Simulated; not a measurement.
# BiAsSe: properties of a relaxed candidate, part 2 of 2

Aim: for this structure of BiAsSe, see whether it has a gap, which orbitals make up the states near it and how charge is shared.

DFT PBE, scalar-relativistic, plane waves, PAW. The steps go on from the part before.

**3. A run with other settings**

input.yaml

```yaml
crystal:
  lattice:
    - [4.7936860104, 0.0, 0.0]
    - [-2.3968430052, 4.1514538628, 0.0]
    - [0.0, 0.0, 7.3851214302]
  atoms:
    - { symbol: Bi, position: [0.0, 0.0, 0.5] }
    - { symbol: Bi, position: [0.0, 0.0, 0.0] }
    - { symbol: As, position: [0.6666666667, 0.3333333333, 0.25] }
    - { symbol: As, position: [0.3333333333, 0.6666666667, 0.75] }
    - { symbol: Se, position: [0.3333333333, 0.6666666667, 0.25] }
    - { symbol: Se, position: [0.6666666667, 0.3333333333, 0.75] }
basis:
  ecutwfc: 420
kpoints:
  mp_grid: { grid: [12, 12, 6] }
hamiltonian:
  xc: pbe
  hubbard: { sites: [{ species: Se, l: p, u_eff: 20.0 }] }
scf:
  occupations: { method: gaussian, width: 0.1 }
  max_iter: 80
output:
  forces: true
  eigenvalues: true
  stress: true
```

On the command line:

```bash
dft run input.yaml --threads 1 --pin off --max-ram 2560MiB --backend cpu --events-out ev --progress --plain --runs-dir out
```

Output:

```text
Warning: RAYON_NUM_THREADS=1 ignored (pool sized by the plan → 1); use --threads N
Bi: projections on atomic orbitals take those of the free atom [Xe 4f14] 5d10 6s2 6p3, of charge +0.00 (hamiltonian.pseudopotentials.projection_atoms); the dataset's partial waves leave at most 4.7e-5 of an orbital's norm unspanned inside its sphere
As: projections on atomic orbitals take those of the free atom [Ar] 3d10 4s2 4p3, of charge +0.00 (hamiltonian.pseudopotentials.projection_atoms); the dataset's partial waves leave at most 1.7e-6 of an orbital's norm unspanned inside its sphere
Se: projections on atomic orbitals take those of the free atom [Ar] 3d10 4s2 4p4, of charge +0.00 (hamiltonian.pseudopotentials.projection_atoms); the dataset's partial waves leave at most 2.3e-6 of an orbital's norm unspanned inside its sphere
Engine: dft, x86_64-unknown-linux-gnu
Pseudopotentials: kind: paw
Pseudopotential: Bi, paw, valence charge 15, recommended cutoff 420 eV (normal), Bi.paw
Pseudopotential: As, paw, valence charge 15, recommended cutoff 420 eV (normal), As.paw
Pseudopotential: Se, paw, valence charge 16, recommended cutoff 420 eV (normal), Se.paw
Functional definition: PBE
  parameter kappa = 0.804
  parameter beta = 0.06672455060314922
  exchange = pbe_x(kappa = kappa, mu = beta*pi^2/3)
  correlation = pbe_c(beta = beta)
Crystal: 6 atoms, lattice volume = 146.970 Å³
Basis set: ecut = 420 eV, 2845 PW (Γ), exchange–correlation on 72×72×100 points (8 copies of the dense FFT grid, shifted against one another)
Bands: 56, of which v1, the nominal top of the filled ones, is band 46 counted from 1 (45 counted from 0)
Symmetry: 24 space group operations
Space group: P63/mmc (ITA 194), of the structure as read, at distance tolerance 5.3e-5 Å
k-points: 76 of 864
Non-local potential: Bi, projectors of the file, l = 0: 2, l = 1: 2, l = 2: 2, l = 3: 2
Non-local potential: As, projectors of the file, l = 0: 2, l = 1: 2, l = 2: 3, l = 3: 1
Non-local potential: Se, projectors of the file, l = 0: 2, l = 1: 2, l = 2: 3, l = 3: 1
PAW form: soft (Blöchl's): semilocal exchange-correlation on the pseudo side does not see the compensation charge
PAW one-centre angular grid: Bi, 590 points (default); XC on 64 Gauss nodes
PAW one-centre angular grid: As, 590 points (default); XC on 64 Gauss nodes
PAW one-centre angular grid: Se, 590 points (default); XC on 64 Gauss nodes
Initial density: superposition of atomic densities (chi_scale 0.1, normalization cell, long waves of neutral atoms under a Hubbard term (reshape's long-wave potential 0.00 eV rms, cloud 2.68 Å wide))
Initial wavefunctions: pseudopotential atomic-orbital guess
Functional: x = pbe(κ = 0.804, μ = 0.2195149727645171), c = pbe(β = 0.06672455060314922)
iter 1 solved again at ethr=2.37e-3 eV; its pass at ethr=3.10e-3 eV (dr2=2.18e0 eV) is discarded
SCF iter   1: F=—  HF=-45418.837670 eV  |F-HF|=—  |Δ(HF+E_count)|=         —  Δρ=3.25e-2  dr2=2.18e0  ethr=2.37e-3  ⟨swp⟩=1.1  Hψ=21617  notcnv=0
preconditioner: auto → Kerker (q_TF=auto, 2.523 Å⁻¹)  [metal: Δε(μ)=0.015 eV  Ē_g=9.386 eV  σ=0.100 eV  W_gap=0.08  n_scr=34 (ndim 8)  ℏωp=17.3 eV  f_vac=0.000  D(μ)=4.03/eV (n_scr^D=22)]
SCF iter   2: F=—  HF=-45421.486935 eV  |F-HF|=—  |Δ(HF+E_count)|=    2.65e0  Δρ=2.92e-2  dr2=2.44e0  ethr=2.37e-3  ⟨swp⟩=2.0  Hψ=4567  notcnv=0
SCF iter   3: F=—  HF=-45422.317413 eV  |F-HF|=—  |Δ(HF+E_count)|=   8.30e-1  Δρ=1.37e-2  dr2=7.40e-1  ethr=2.37e-3  ⟨swp⟩=3.0  Hψ=6849  notcnv=0  defer=146
SCF iter   4: F=—  HF=-45422.187114 eV  |F-HF|=—  |Δ(HF+E_count)|=   1.30e-1  Δρ=7.61e-3  dr2=2.38e-1  ethr=8.04e-4  ⟨swp⟩=2.0  Hψ=6056  notcnv=0  defer=146
SCF iter   5: F=—  HF=-45422.127547 eV  |F-HF|=—  |Δ(HF+E_count)|=   5.96e-2  Δρ=2.51e-3  dr2=1.86e-2  ethr=2.59e-4  ⟨swp⟩=2.0  Hψ=7852  notcnv=0  defer=146
SCF iter   6: F=—  HF=-45422.129900 eV  |F-HF|=—  |Δ(HF+E_count)|=   2.35e-3  Δρ=1.51e-3  dr2=4.01e-3  ethr=2.02e-5  ⟨swp⟩=2.0  Hψ=7644  notcnv=0  defer=146
SCF iter   7: F=—  HF=-45422.133125 eV  |F-HF|=—  |Δ(HF+E_count)|=   3.23e-3  Δρ=9.00e-4  dr2=1.60e-3  ethr=4.36e-6  ⟨swp⟩=2.0  Hψ=7608  notcnv=0  defer=146
SCF iter   8: F=—  HF=-45422.133798 eV  |F-HF|=—  |Δ(HF+E_count)|=   6.73e-4  Δρ=2.75e-4  dr2=1.89e-4  ethr=1.74e-6  ⟨swp⟩=3.0  Hψ=7965  notcnv=0  defer=146
SCF iter   9: F=—  HF=-45422.133841 eV  |F-HF|=—  |Δ(HF+E_count)|=   4.33e-5  Δρ=5.19e-5  dr2=5.84e-6  ethr=2.06e-7  ⟨swp⟩=2.0  Hψ=7636  notcnv=0  defer=146
SCF iter  10: F=—  HF=-45422.133829 eV  |F-HF|=—  |Δ(HF+E_count)|=   1.29e-5  Δρ=2.90e-5  dr2=2.07e-6  ethr=6.35e-9  ⟨swp⟩=2.0  Hψ=7599  notcnv=0  defer=146
SCF iter  11: F=—  HF=-45422.133829 eV  |F-HF|=—  |Δ(HF+E_count)|=   3.73e-7  Δρ=9.63e-6  dr2=2.22e-7  ethr=2.25e-9  ⟨swp⟩=2.9  Hψ=7678  notcnv=0  defer=146
SCF iter  12: F=-45422.133829 eV  HF=-45422.133829 eV  |F-HF|=4.15e-9  |Δ(HF+E_count)|=   7.70e-8  Δρ=1.88e-6  dr2=7.20e-9  ethr=1.09e-10  ⟨swp⟩=11.3  Hψ=17488  notcnv=0
SCF 1 converged in 12 iterations: F = -45422.133829 eV  dr2 = 7.20e-9
SCF converged after 12 iterations
Free energy (F): -45422.133829 eV
Harris-Foulkes:  -45422.133829 eV  (|F-HF|=4.15e-9)
Internal energy: -45422.115711 eV  (E = F + TS)
E sigma→0 (E₀):  -45422.124770 eV
Entropy (-TS):   -0.018118 eV (-3.020 meV/atom)
Fermi energy:    9.810047 eV
--- Per-component energies (eV) ---
  E_band       = -1339.610333
  E_kinetic    = 1057.803984
  E_local      = -10607.283048  (includes V_loc(G=0)·N_el)
  E_nonlocal   = -1416.095468
  E_hartree    = 5006.556821
  E_xc         = -674.516979
  E_vxc        = -649.193985  (∫ρ·V_xc dr)
  E_hubbard    = 12.271163  (on-site DFT+U / exact-exchange correction)
  E_vhub       = -81.079901  (the Hubbard potential's part of the band-sum identity)
  E_paw        = -28811.161145  (= ΣΔE_a)
  E_vpaw       = 343.125253  (= ΣTr[D̂ρ^β])
  E_aug_tail   = -0.002049  (compensation charges beyond the density's cutoff)
  E_ewald      = -9989.688991
  E_smearing   = -0.018118  (= −TS)
  E_closure    = -0.000000  (closes the sum)
  Σ components = -45422.133829   (vs F -45422.133829, Δ=0.00e0)
--- Forces (eV/Å), atoms counted from 1 ---
  atom   1  Bi     0.00000000     0.00000000     0.00000000
  atom   2  Bi     0.00000000     0.00000000     0.00000000
  atom   3  As    -0.00000000    -0.00000000     0.00000000
  atom   4  As    -0.00000000     0.00000000     0.00000000
  atom   5  Se     0.00000000    -0.00000000     0.00000000
  atom   6  Se    -0.00000000     0.00000000     0.00000000
  max |Σ_I F_I| component: 1.39e-17 eV/Å
--- Stress (GPa, compression-positive) ---
        7.927149      -0.000000       0.000000
       -0.000000       7.927149       0.000000
        0.000000       0.000000       4.125414
  P = ⅓ Tr σ = 6.6599 GPa (66.599 kbar)
--- Band table (eV; the first three rows and the last of 76) ---
  k-point 0: bands = ["-32.5635", "-32.5635", "-32.5635", "-32.5635", "-32.4776", "-32.4776", "-32.4775", "-32.4775", "-32.4497", "-32.4497", "-26.4221", "-26.4221", "-26.4219", "-26.4219", "-26.2508", "-26.2508", "-26.2507", "-26.2507", "-26.1893", "-26.1893", "-13.4896", "-13.4896", "-13.4812", "-13.4812", "-13.4679", "-13.4526", "-13.4526", "-13.4199", "-13.4199", "-13.3936", "-3.3217", "-2.0894", "-1.6188", "1.1705", "2.3191", "2.6262", "3.0528", "3.0528", "3.1269", "3.4265", "3.4265", "3.7936", "7.7635", "7.7635", "8.9214", "9.2409", "9.5742", "9.5742", "10.5558", "10.5558", "10.8616", "14.2222", "14.6672", "14.6672", "14.7304", "15.9218"]
  k-point 1: bands = ["-32.5635", "-32.5635", "-32.5635", "-32.5635", "-32.4775", "-32.4775", "-32.4775", "-32.4775", "-32.4497", "-32.4497", "-26.4221", "-26.4221", "-26.4220", "-26.4220", "-26.2508", "-26.2508", "-26.2507", "-26.2507", "-26.1894", "-26.1894", "-13.4890", "-13.4890", "-13.4817", "-13.4817", "-13.4629", "-13.4504", "-13.4504", "-13.4221", "-13.4221", "-13.3986", "-3.3490", "-2.4759", "-1.1583", "1.0383", "2.3403", "2.6131", "3.0778", "3.0778", "3.1491", "3.4016", "3.4016", "3.7014", "7.8180", "7.8180", "9.0983", "9.2108", "9.2108", "9.2152", "10.7921", "11.0372", "11.0372", "13.6590", "14.4016", "14.4016", "15.2818", "16.1032"]
  k-point 2: bands = ["-32.5635", "-32.5635", "-32.5635", "-32.5635", "-32.4775", "-32.4775", "-32.4775", "-32.4775", "-32.4497", "-32.4497", "-26.4221", "-26.4221", "-26.4220", "-26.4220", "-26.2508", "-26.2508", "-26.2507", "-26.2507", "-26.1895", "-26.1895", "-13.4875", "-13.4875", "-13.4833", "-13.4833", "-13.4493", "-13.4444", "-13.4444", "-13.4281", "-13.4281", "-13.4123", "-3.3494", "-2.9153", "-0.5030", "0.6704", "2.4031", "2.5700", "3.1462", "3.1462", "3.2107", "3.3333", "3.3333", "3.5009", "7.9869", "7.9869", "8.6973", "8.6973", "9.2266", "9.3760", "10.8684", "11.8917", "11.8917", "12.6103", "13.7198", "13.7198", "16.5276", "16.6195"]
  k-point 75: bands = ["-32.5636", "-32.5636", "-32.5636", "-32.5636", "-32.4775", "-32.4775", "-32.4775", "-32.4775", "-32.4497", "-32.4497", "-26.4201", "-26.4201", "-26.4198", "-26.4198", "-26.2512", "-26.2512", "-26.2508", "-26.2508", "-26.1902", "-26.1902", "-13.4854", "-13.4854", "-13.4813", "-13.4813", "-13.4462", "-13.4462", "-13.4339", "-13.4339", "-13.4262", "-13.4262", "-1.7510", "-1.7510", "-1.3548", "-1.3548", "0.3881", "0.3881", "1.8079", "1.8079", "3.8597", "3.8597", "6.0727", "6.0727", "7.7565", "7.7565", "9.8602", "9.8602", "10.0821", "10.0821", "11.6989", "11.6989", "13.1122", "13.1122", "13.8344", "13.8344", "18.9713", "18.9713"]
Occupation matrices written to <dir>
```

Run time: 60 s. Hardware: 1 thread of Intel Xeon at 2.70GHz, shared host; peak memory 1.1 GiB.

**4. Can this result be trusted?**

The run converged and reported no error, with warnings (filled band counts differ across k points). That alone doesn't make the input a sound one.

In the input, hamiltonian.hubbard.sites is [{species: Se, l: p, u_eff: 20.0}]. A U of this value distorts the shell's occupations and the levels near the Fermi energy.

To undo it: delete hamiltonian.hubbard.sites.

```
    run     ending                                        energy change  pressure (GPa)  gap (eV)  force (eV/Å)  cycles     time
 step 2  converged                                                    0             0.0      0.00          0.00       7  3.2 min
altered  converged  +3.25 eV/atom (U changed: no physical gain or loss)             6.7      0.00          0.00      12     60 s
```

Changing the Hubbard U moves the energy by +3.25 eV/atom, and the pressure goes from 0.0 to 6.7 GPa. The U term adds an energy of its own, so the shift says nothing about which run is better.

**5. Outcome**

This closing draws on all 2 parts.

```
                 quantity                           value
                      gap                    none (metal)
states at the Fermi level            4.66 per eV per cell
            Bader charges  Bi +0.57, As -0.10, Se -0.47 e
```

In words: There is no gap at this level. Of the projected weight within 0.25 eV of the Fermi level, the largest part is Bi 6p (37 %) and Se 4p (29 %). Charge transfer between the atoms is moderate (Bader charges up to 0.6 e). These runs have no spin-orbit coupling; with Bi it would split and shift bands.
